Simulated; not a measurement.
# TaO3: magnetic order and moments, part 2 of 2

Aim, for TaO3: find which magnetic order is lowest.

DFT PBE, scalar-relativistic, plane waves, PAW for the base; runs at other levels say so in their headings and inputs.

**5. Start: ferrimagnetic in the cell, signs ++-, with r2SCAN**

The input, input.yaml:

```yaml
crystal:
  lattice:
    - [3.96034437, 0.0, 0.0]
    - [0.0, 3.96034437, 0.0]
    - [0.0, 0.0, 3.96034437]
  atoms:
    - { symbol: Ta, position: [0.5, 0.5, 0.5] }
    - { symbol: O, position: [0.0, 0.5, 0.5], spin: 1.0 }
    - { symbol: O, position: [0.5, 0.5, 0.0], spin: 1.0 }
    - { symbol: O, position: [0.5, 0.0, 0.5], spin: -1.0 }
basis:
  ecutwfc: 500
kpoints:
  mp_grid: { grid: [10, 10, 10] }
hamiltonian:
  xc: r2scan
scf:
  occupations: { method: gaussian, width: 0.1 }
  lower_state_search: "off"
output:
  forces: true
  stress: true
  eigenvalues: true
  populations: true
magnetization:
  spin_polarized: true
```

Launch:

```bash
> dft run input.yaml --threads 1 --pin off --max-ram 2560MiB --backend cpu --events-out ev --progress --plain --runs-dir out
```

What it wrote:

```text
Warning: RAYON_NUM_THREADS=1 ignored (pool sized by the plan → 1); use --threads N
Engine: dft, x86_64-unknown-linux-gnu
Pseudopotentials: kind: paw
Pseudopotential: Ta, paw, valence charge 13, recommended cutoff 500 eV (meta_gga), Ta.paw
Pseudopotential: O, paw, valence charge 6, recommended cutoff 500 eV (meta_gga), O.paw
Functional definition: r2SCAN
  parameter k0 = 0.174
  parameter k1 = 0.065
  parameter a1 = 4.9479
  exchange = r2scan_x(k0 = k0, k1 = k1, a1 = a1)
  correlation = r2scan_c
Crystal: 4 atoms, lattice volume = 62.115 Å³
Basis set: ecut = 500 eV, 1575 PW (Γ), exchange–correlation on 120×120×120 points (64 copies of the dense FFT grid, shifted against one another)
Bands: 21, of which v1, the nominal top of the filled ones, is band 16 counted from 1 (15 counted from 0)
Symmetry: 16 space group operations
Space group: P4/mmm (ITA 123), of the structure as read, at distance tolerance 4.0e-5 Å
Magnetic group: BNS 123.339 (UNI 999), of the structure as read, at distance tolerance 4.0e-5 Å
k-points: 126 of 1000
Non-local potential: Ta, projectors of the file, l = 0: 3, l = 1: 2, l = 2: 2, l = 3: 1
Non-local potential: O, projectors of the file, l = 0: 2, l = 1: 2, l = 2: 1
PAW form: soft (Blöchl's): semilocal exchange-correlation on the pseudo side does not see the compensation charge
PAW frozen core: Ta, regenerated for the run's functional (the file was generated under x = pbe(κ = 0.804, μ = 0.2195149727645171), c = pbe(β = 0.06672455060314922))
PAW frozen core: O, regenerated for the run's functional (the file was generated under x = pbe(κ = 0.804, μ = 0.2195149727645171), c = pbe(β = 0.06672455060314922))
PAW one-centre angular grid: Ta, 590 points (default); XC on 160 Gauss nodes
PAW one-centre angular grid: O, 302 points (default); XC on 160 Gauss nodes
Initial density: superposition of atomic densities (chi_scale 0.1, normalization cell, long waves kept (reshape's long-wave potential 0.00 eV rms))
Starting moments: Σ|m| = 3 μB on 3 of 4 sites
Initial wavefunctions: pseudopotential atomic-orbital guess
Functional: x = r2scan, c = r2scan; τ floored in thin density (d = 2e-4 eV/Å³)
SCF iter   1: F=-11651.071266 eV  HF=-11651.080016 eV  |F-HF|=8.75e-3  |Δ(HF+E_count)|=         —  Δρ=5.14e-2 (↑5.14e-2 ↓4.98e-2)  dr2=1.73e0  dr2_τ=1.10e-1  dr2_m=9.33e-1  M=0.629 μB ∫|m|=1.252 μB  β_m=0.30  ethr=3.10e-3  ⟨swp⟩=5.5  Hψ=26807  notcnv=0
preconditioner: auto → Kerker (q_TF=auto, 2.430 Å⁻¹)  [metal: Δε(μ)=0.010 eV  Ē_g=13.132 eV  σ=0.100 eV  W_gap=0.06  n_scr=18 (ndim 8)  ℏωp=22.6 eV  f_vac=0.134  D(μ)=3.77/eV (n_scr^D=32)]
spin=Collinear: Kerker preconditioning applied to the charge; magnetization (m = ρ↑ − ρ↓) channel mixes plain (no charge-response kernel on spin).
SCF iter   2: F=-11651.509969 eV  HF=-11651.304371 eV  |F-HF|=2.06e-1  |Δ(HF+E_count)|=   2.24e-1  Δρ=4.11e-2 (↑3.57e-2 ↓4.11e-2)  dr2=8.03e-1  dr2_τ=2.16e-2  dr2_m=5.81e-1  M=0.506 μB ∫|m|=1.083 μB  β_m=0.30  ethr=3.10e-3  ⟨swp⟩=2.0  Hψ=9344  notcnv=0  defer=279  κ⁻¹=1.0e0(r=1)
SCF iter   3: F=-11651.643364 eV  HF=-11651.488746 eV  |F-HF|=1.55e-1  |Δ(HF+E_count)|=   1.84e-1  Δρ=2.89e-2 (↑2.64e-2 ↓2.89e-2)  dr2=2.74e-1  dr2_τ=9.77e-3  dr2_m=3.56e-1  M=0.504 μB ∫|m|=0.990 μB  β_m=0.30  ethr=2.59e-3  ⟨swp⟩=2.8  Hψ=9718  notcnv=0  defer=279  κ⁻¹=1.2e-1(r=2)
SCF iter   4: F=-11651.699212 eV  HF=-11651.587064 eV  |F-HF|=1.12e-1  |Δ(HF+E_count)|=   9.83e-2  Δρ=2.04e-2 (↑2.04e-2 ↓2.00e-2)  dr2=5.94e-2  dr2_τ=4.48e-3  dr2_m=2.22e-1  M=0.518 μB ∫|m|=0.910 μB  β_m=0.30  ethr=8.85e-4  ⟨swp⟩=2.7  Hψ=11035  notcnv=0  defer=273  κ⁻¹=1.6e-2(r=3)
SCF iter   5: F=-11651.728465 eV  HF=-11651.649068 eV  |F-HF|=7.94e-2  |Δ(HF+E_count)|=   6.20e-2  Δρ=1.63e-2 (↑1.63e-2 ↓1.58e-2)  dr2=1.92e-2  dr2_τ=2.97e-3  dr2_m=1.42e-1  M=0.542 μB ∫|m|=0.845 μB  β_m=0.30  ethr=1.92e-4  ⟨swp⟩=2.2  Hψ=8821  notcnv=0  defer=271  κ⁻¹=3.2e-4(r=4)
SCF iter   6: F=-11651.742843 eV  HF=-11651.694104 eV  |F-HF|=4.87e-2  |Δ(HF+E_count)|=   4.50e-2  Δρ=1.32e-2 (↑1.28e-2 ↓1.32e-2)  dr2=2.85e-3  dr2_τ=1.85e-3  dr2_m=9.54e-2  M=0.577 μB ∫|m|=0.803 μB  β_m=0.30  ethr=6.19e-5  ⟨swp⟩=2.1  Hψ=9013  notcnv=0  defer=271  κ⁻¹=1.2e-5(r=5)
SCF iter   7: F=-11651.755085 eV  HF=-11651.720204 eV  |F-HF|=3.49e-2  |Δ(HF+E_count)|=   2.61e-2  Δρ=1.12e-2 (↑1.07e-2 ↓1.12e-2)  dr2=1.36e-3  dr2_τ=1.38e-3  dr2_m=6.78e-2  M=0.613 μB ∫|m|=0.793 μB  β_m=0.30  ethr=9.21e-6  ⟨swp⟩=2.0  Hψ=9889  notcnv=0  defer=264  κ⁻¹=1.1e-5(r=6)
SCF iter   8: F=-11651.764778 eV  HF=-11651.740255 eV  |F-HF|=2.45e-2  |Δ(HF+E_count)|=   2.01e-2  Δρ=9.68e-3 (↑9.68e-3 ↓9.02e-3)  dr2=4.89e-4  dr2_τ=1.03e-3  dr2_m=4.97e-2  M=0.661 μB ∫|m|=0.833 μB  β_m=0.30  ethr=4.37e-6  ⟨swp⟩=2.1  Hψ=9682  notcnv=0  defer=261  κ⁻¹=8.0e-6(r=7)
SCF iter   9: F=-11651.773970 eV  HF=-11651.754234 eV  |F-HF|=1.97e-2  |Δ(HF+E_count)|=   1.40e-2  Δρ=8.55e-3 (↑8.20e-3 ↓8.55e-3)  dr2=4.83e-4  dr2_τ=8.69e-4  dr2_m=3.99e-2  M=0.698 μB ∫|m|=0.873 μB  β_m=1.20  ethr=1.58e-6  ⟨swp⟩=2.3  Hψ=9416  notcnv=0  defer=262
Mixer restart at iter 9: flushing history
spin-set hold released at iteration 9 (site moments contracting): the magnetisation degrees of freedom join the quasi-Newton model from the next iteration; the mixer history was flushed
SCF iter  10: F=-11651.795076 eV  HF=-11651.775400 eV  |F-HF|=1.97e-2  |Δ(HF+E_count)|=   2.12e-2  Δρ=4.75e-3 (↑4.02e-3 ↓4.75e-3)  dr2=1.97e-3  dr2_τ=1.29e-3  dr2_m=1.06e-2  M=0.818 μB ∫|m|=1.011 μB  β_m=1.20  ethr=1.56e-6  ⟨swp⟩=3.1  Hψ=12523  notcnv=0  defer=261  κ⁻¹=1.0e0(r=1)
SCF iter  11: F=-11651.817234 eV  HF=-11651.788410 eV  |F-HF|=2.88e-2  |Δ(HF+E_count)|=   1.30e-2  Δρ=3.61e-3 (↑3.61e-3 ↓3.52e-3)  dr2=5.32e-4  dr2_τ=7.28e-4  dr2_m=7.14e-3  M=0.960 μB ∫|m|=1.186 μB  β_m=1.20  ethr=1.56e-6  ⟨swp⟩=3.1  Hψ=12785  notcnv=0  defer=262  κ⁻¹=9.0e-2(r=2)
SCF iter  12: F=-11651.823120 eV  HF=-11651.806065 eV  |F-HF|=1.71e-2  |Δ(HF+E_count)|=   1.77e-2  Δρ=3.92e-3 (↑2.16e-3 ↓3.92e-3)  dr2=1.36e-2  dr2_τ=2.79e-4  dr2_m=2.76e-3  M=1.000 μB ∫|m|=1.308 μB  β_m=1.20  ethr=1.56e-6  ⟨swp⟩=3.0  Hψ=13165  notcnv=0  defer=266  κ⁻¹=5.9e-2(r=3)
SCF iter  13: F=-11651.816726 eV  HF=-11651.813295 eV  |F-HF|=3.43e-3  |Δ(HF+E_count)|=   7.23e-3  Δρ=5.31e-3 (↑4.82e-3 ↓5.31e-3)  dr2=2.62e-2  dr2_τ=8.44e-4  dr2_m=8.62e-3  M=1.000 μB ∫|m|=1.351 μB  β_m=1.20  ethr=1.56e-6  ⟨swp⟩=3.1  Hψ=11746  notcnv=0  defer=264  κ⁻¹=4.9e-3(r=4)
SCF iter  14: F=-11651.810958 eV  HF=-11651.808282 eV  |F-HF|=2.68e-3  |Δ(HF+E_count)|=   5.01e-3  Δρ=6.13e-3 (↑5.68e-3 ↓6.13e-3)  dr2=3.40e-2  dr2_τ=1.21e-3  dr2_m=1.21e-2  M=1.000 μB ∫|m|=1.359 μB  β_m=1.20  ethr=1.56e-6  ⟨swp⟩=2.1  Hψ=8787  notcnv=0  defer=264  κ⁻¹=6.8e-4(r=5)
SCF iter  15: F=-11651.821578 eV  HF=-11651.821911 eV  |F-HF|=3.33e-4  |Δ(HF+E_count)|=   1.36e-2  Δρ=4.47e-3 (↑4.20e-3 ↓4.47e-3)  dr2=1.92e-2  dr2_τ=6.53e-4  dr2_m=6.43e-3  M=1.000 μB ∫|m|=1.352 μB  β_m=1.20  ethr=1.56e-6  ⟨swp⟩=2.1  Hψ=9055  notcnv=0  defer=264  κ⁻¹=1.9e-4(r=6)
SCF iter  16: F=-11651.832692 eV  HF=-11651.833646 eV  |F-HF|=9.54e-4  |Δ(HF+E_count)|=   1.17e-2  Δρ=1.18e-3 (↑1.18e-3 ↓1.09e-3)  dr2=1.74e-3  dr2_τ=5.43e-5  dr2_m=5.30e-4  M=1.000 μB ∫|m|=1.342 μB  β_m=1.20  ethr=1.56e-6  ⟨swp⟩=3.3  Hψ=13136  notcnv=0  defer=264  κ⁻¹=4.6e-5(r=7)
SCF iter  17: F=-11651.833870 eV  HF=-11651.833370 eV  |F-HF|=5.00e-4  |Δ(HF+E_count)|=   2.76e-4  Δρ=4.50e-4 (↑3.73e-4 ↓4.50e-4)  dr2=2.05e-4  dr2_τ=4.53e-6  dr2_m=3.37e-5  M=1.000 μB ∫|m|=1.334 μB  β_m=1.20  ethr=1.56e-6  ⟨swp⟩=2.0  Hψ=9097  notcnv=0  defer=263  κ⁻¹=4.4e-5(r=8)
SCF iter  18: F=-11651.833554 eV  HF=-11651.831779 eV  |F-HF|=1.78e-3  |Δ(HF+E_count)|=   1.59e-3  Δρ=5.46e-4 (↑5.46e-4 ↓3.28e-4)  dr2=5.46e-5  dr2_τ=7.69e-6  dr2_m=9.86e-5  M=1.000 μB ∫|m|=1.311 μB  β_m=1.20  ethr=6.60e-7  ⟨swp⟩=3.1  Hψ=11682  notcnv=0  defer=263  κ⁻¹=3.7e-5(r=8)
SCF iter  19: F=-11651.833893 eV  HF=-11651.832931 eV  |F-HF|=9.62e-4  |Δ(HF+E_count)|=   1.15e-3  Δρ=3.52e-4 (↑1.16e-4 ↓3.52e-4)  dr2=9.14e-5  dr2_τ=2.28e-6  dr2_m=1.70e-5  M=1.000 μB ∫|m|=1.321 μB  β_m=1.20  ethr=1.76e-7  ⟨swp⟩=2.4  Hψ=8852  notcnv=0  defer=262  κ⁻¹=4.1e-5(r=8)
SCF iter  20: F=-11651.834120 eV  HF=-11651.834110 eV  |F-HF|=9.64e-6  |Δ(HF+E_count)|=   1.18e-3  Δρ=4.86e-5 (↑4.86e-5 ↓4.70e-5)  dr2=2.64e-6  dr2_τ=9.11e-8  dr2_m=8.26e-8  M=1.000 μB ∫|m|=1.328 μB  β_m=1.20  ethr=1.76e-7  ⟨swp⟩=3.1  Hψ=10537  notcnv=0  defer=262  κ⁻¹=2.6e-5(r=8)
SCF iter  21: F=-11651.834120 eV  HF=-11651.834116 eV  |F-HF|=3.88e-6  |Δ(HF+E_count)|=   6.38e-6  Δρ=3.72e-5 (↑3.42e-5 ↓3.72e-5)  dr2=1.29e-6  dr2_τ=4.72e-8  dr2_m=2.24e-8  M=1.000 μB ∫|m|=1.328 μB  β_m=1.20  ethr=8.53e-9  ⟨swp⟩=2.2  Hψ=7652  notcnv=0  defer=262  κ⁻¹=1.3e-5(r=8)
SCF iter  22: F=-11651.834118 eV  HF=-11651.834102 eV  |F-HF|=1.60e-5  |Δ(HF+E_count)|=   1.49e-5  Δρ=1.59e-5 (↑1.21e-5 ↓1.59e-5)  dr2=9.89e-8  dr2_τ=9.00e-9  dr2_m=7.83e-8  M=1.000 μB ∫|m|=1.329 μB  β_m=1.20  ethr=3.23e-10  ⟨swp⟩=9.3  Hψ=29559  notcnv=0  κ⁻¹=2.2e-6(r=8)
SCF iter  23: F=-11651.834119 eV  HF=-11651.834113 eV  |F-HF|=6.65e-6  |Δ(HF+E_count)|=   1.13e-5  Δρ=1.65e-5 (↑7.59e-6 ↓1.65e-5)  dr2=1.40e-7  dr2_τ=5.83e-9  dr2_m=6.08e-8  M=1.000 μB ∫|m|=1.328 μB  β_m=1.20  ethr=3.19e-10  ⟨swp⟩=6.0  Hψ=23316  notcnv=0  κ⁻¹=1.1e-6(r=8)
SCF iter  24: F=-11651.834121 eV  HF=-11651.834121 eV  |F-HF|=2.18e-7  |Δ(HF+E_count)|=   7.75e-6  Δρ=3.52e-6 (↑3.52e-6 ↓3.29e-6)  dr2=1.11e-8  dr2_τ=3.67e-10  dr2_m=3.86e-10  M=1.000 μB ∫|m|=1.328 μB  ethr=3.19e-10  ⟨swp⟩=3.6  Hψ=24582  notcnv=0
SCF 1 converged in 24 iterations: F = -11651.834121 eV  dr2 = 1.11e-8
this state was not tested for a lower state beside it, because the mixer in use, unlike msr1, does not test its closes by its own steps (another_mixer; see scf.mixing.algorithm and scf.lower_state_search)
SCF converged after 24 iterations
Magnetization: 1.0000 μB (16.0000 up, 15.0000 down)
Absolute magnetization: 1.3279 μB (∫|ρ↑−ρ↓|, with the PAW one-centre terms)
Spin contamination: 0.0160 ħ² per cell (⟨S²⟩ above its minimum at these occupations)
Per-site moments (μB) at R_I (Å): [(-0.06151400052452044, 0.8168210263125001), (0.35180096025989355, 0.8168210263125001), (0.3518009602598935, 0.8168210263125001), (0.3519238810607149, 0.8168210263125001)]
Free energy (F): -11651.834121 eV
Harris-Foulkes:  -11651.834121 eV  (|F-HF|=2.18e-7)
Internal energy: -11651.822533 eV  (E = F + TS)
E sigma→0 (E₀):  -11651.828327 eV
Entropy (-TS):   -0.011587 eV (-2.897 meV/atom)
Fermi energy:    3.764024 eV
--- Per-component energies (eV) ---
  E_band       = -379.401831
  E_kinetic    = 883.767944
  E_local      = -2571.952103  (includes V_loc(G=0)·N_el)
  E_nonlocal   = 156.795014
  E_hartree    = 941.575925
  E_xc         = -420.020622
  E_vxc        = -533.063884  (∫ρ·V_xc dr)
  E_paw        = -8901.965796  (= ΣΔE_a)
  E_vpaw       = -229.977859  (= ΣTr[D̂ρ^β])
  E_aug_tail   = 0.003091  (compensation charges beyond the density's cutoff)
  E_vtau       = 31.875759  (kinetic-family band-sum trace: ∫τ·v_τ [+ j·A + Jᵃ·Aᵃ] dr)
  E_ewald      = -1739.173883
  E_core_change = -0.852103  (= ΣΔE_core)
  E_smearing   = -0.011587  (= −TS)
  E_closure    = -0.000000  (closes the sum)
  Σ components = -11651.834121   (vs F -11651.834121, Δ=0.00e0)
--- Forces (eV/Å), atoms counted from 1 ---
  atom   1  Ta     0.00000000     0.00000000     0.00000000
  atom   2  O      0.00000000     0.00000000     0.00000000
  atom   3  O     -0.00000000     0.00000000     0.00000000
  atom   4  O      0.00000000     0.00000000     0.00000000
  max |Σ_I F_I| component: 2.13e-29 eV/Å
--- Stress (GPa, compression-positive) ---
       -4.808212       0.000000       0.000000
        0.000000      -4.805967       0.000000
        0.000000       0.000000      -4.808212
  P = ⅓ Tr σ = -4.8075 GPa (-48.075 kbar)
--- Band table (eV; the first three rows and the last of 252) ---
  k-point 0 ↑: bands = ["-65.2796", "-31.0683", "-31.0682", "-31.0682", "-15.1024", "-14.4836", "-14.4835", "1.0657", "1.0657", "1.0657", "2.4386", "2.4386", "2.4388", "2.7598", "2.7600", "2.7600", "7.1136", "7.1136", "7.1136", "10.8708", "11.3455"]
  k-point 1 ↑: bands = ["-65.2796", "-31.0792", "-31.0679", "-31.0678", "-15.0606", "-14.4822", "-14.4230", "0.8706", "1.0655", "1.0656", "2.3359", "2.3360", "2.4175", "2.4521", "2.7212", "2.7213", "7.1195", "7.3646", "7.3646", "11.0205", "11.3480"]
  k-point 2 ↑: bands = ["-65.2794", "-31.1079", "-31.0669", "-31.0669", "-14.9797", "-14.4788", "-14.2251", "0.1986", "1.0635", "1.0636", "1.9541", "2.0518", "2.0518", "2.3629", "2.6873", "2.6873", "7.1352", "7.9839", "7.9839", "11.3544", "11.4125"]
  k-point 125 ↓: bands = ["-65.3494", "-31.2697", "-31.2696", "-31.2696", "-12.6730", "-12.6727", "-12.6727", "-1.7316", "-1.7316", "-1.5264", "-0.0430", "-0.0429", "-0.0429", "4.4974", "4.4976", "4.4976", "11.2112", "11.2112", "11.2112", "13.4667", "17.5450"]
--- Löwdin populations: 4 sites ---
  site symbol       q [e]    m [muB]
     0     Ta     11.1198    -0.1981
     1      O      6.5830     0.4034
     2      O      6.5830     0.4034
     3      O      6.5830     0.4035
  spilling = 0.004234 (of n_electrons = 31.000000)
```

It took 3.5 min on 1 thread of Intel Xeon Platinum 8259CL at 2.50GHz (Skylake/Cascade Lake), shared host; peak memory 0.73 GiB.

Result: -2912.9571 eV/atom at zero smearing, pressure -4.81 GPa and no gap on the mesh. Site moments in spheres: Ta -0.06, O +0.35 (×3) μB; cell moment 1.00 μB. The log warns that the starting moments were lost; that the state wasn't tested for a lower one.

**6. Which state is lowest with r2SCAN**

All runs keep the base geometry. Signs run over the atoms with starting moments. Energies are extrapolated to zero smearing. The moments by site are integrated in spheres around the atoms, sized by the neighbour distance.

```
                               start                    ends  energy above the lowest (meV/atom)       site moments (μB)  gap on the mesh (eV)  pressure (GPa)  CPU time
                       ferromagnetic           ferromagnetic                                0.00  Ta -0.06, O +0.35 (×3)                 metal            -4.8      75 s
ferrimagnetic in the cell, signs ++-           ferromagnetic                                0.00  Ta -0.06, O +0.35 (×3)                 metal            -4.8   2.7 min
                             no spin  non-magnetic (imposed)                                25.0                    none                 metal            -5.5      18 s
```

**7. Outcome**

The summary covers parts 1 to 2.

| quantity | value |
| --- | --- |
| lowest state with r2SCAN | ferromagnetic; moments Ta -0.06, O +0.35 (×3) μB; metal |

In words: The lowest state with r2SCAN is ferromagnetic, with site moments Ta -0.06, O +0.35 (×3) μB; the best non-magnetic state lies 25.0 meV/atom higher. The states are those that the runs reached from these starts; a lower one can exist. Other magnetic orders or occupations could lie lower; they were not searched in full. The runs treat Ta without spin-orbit coupling. 
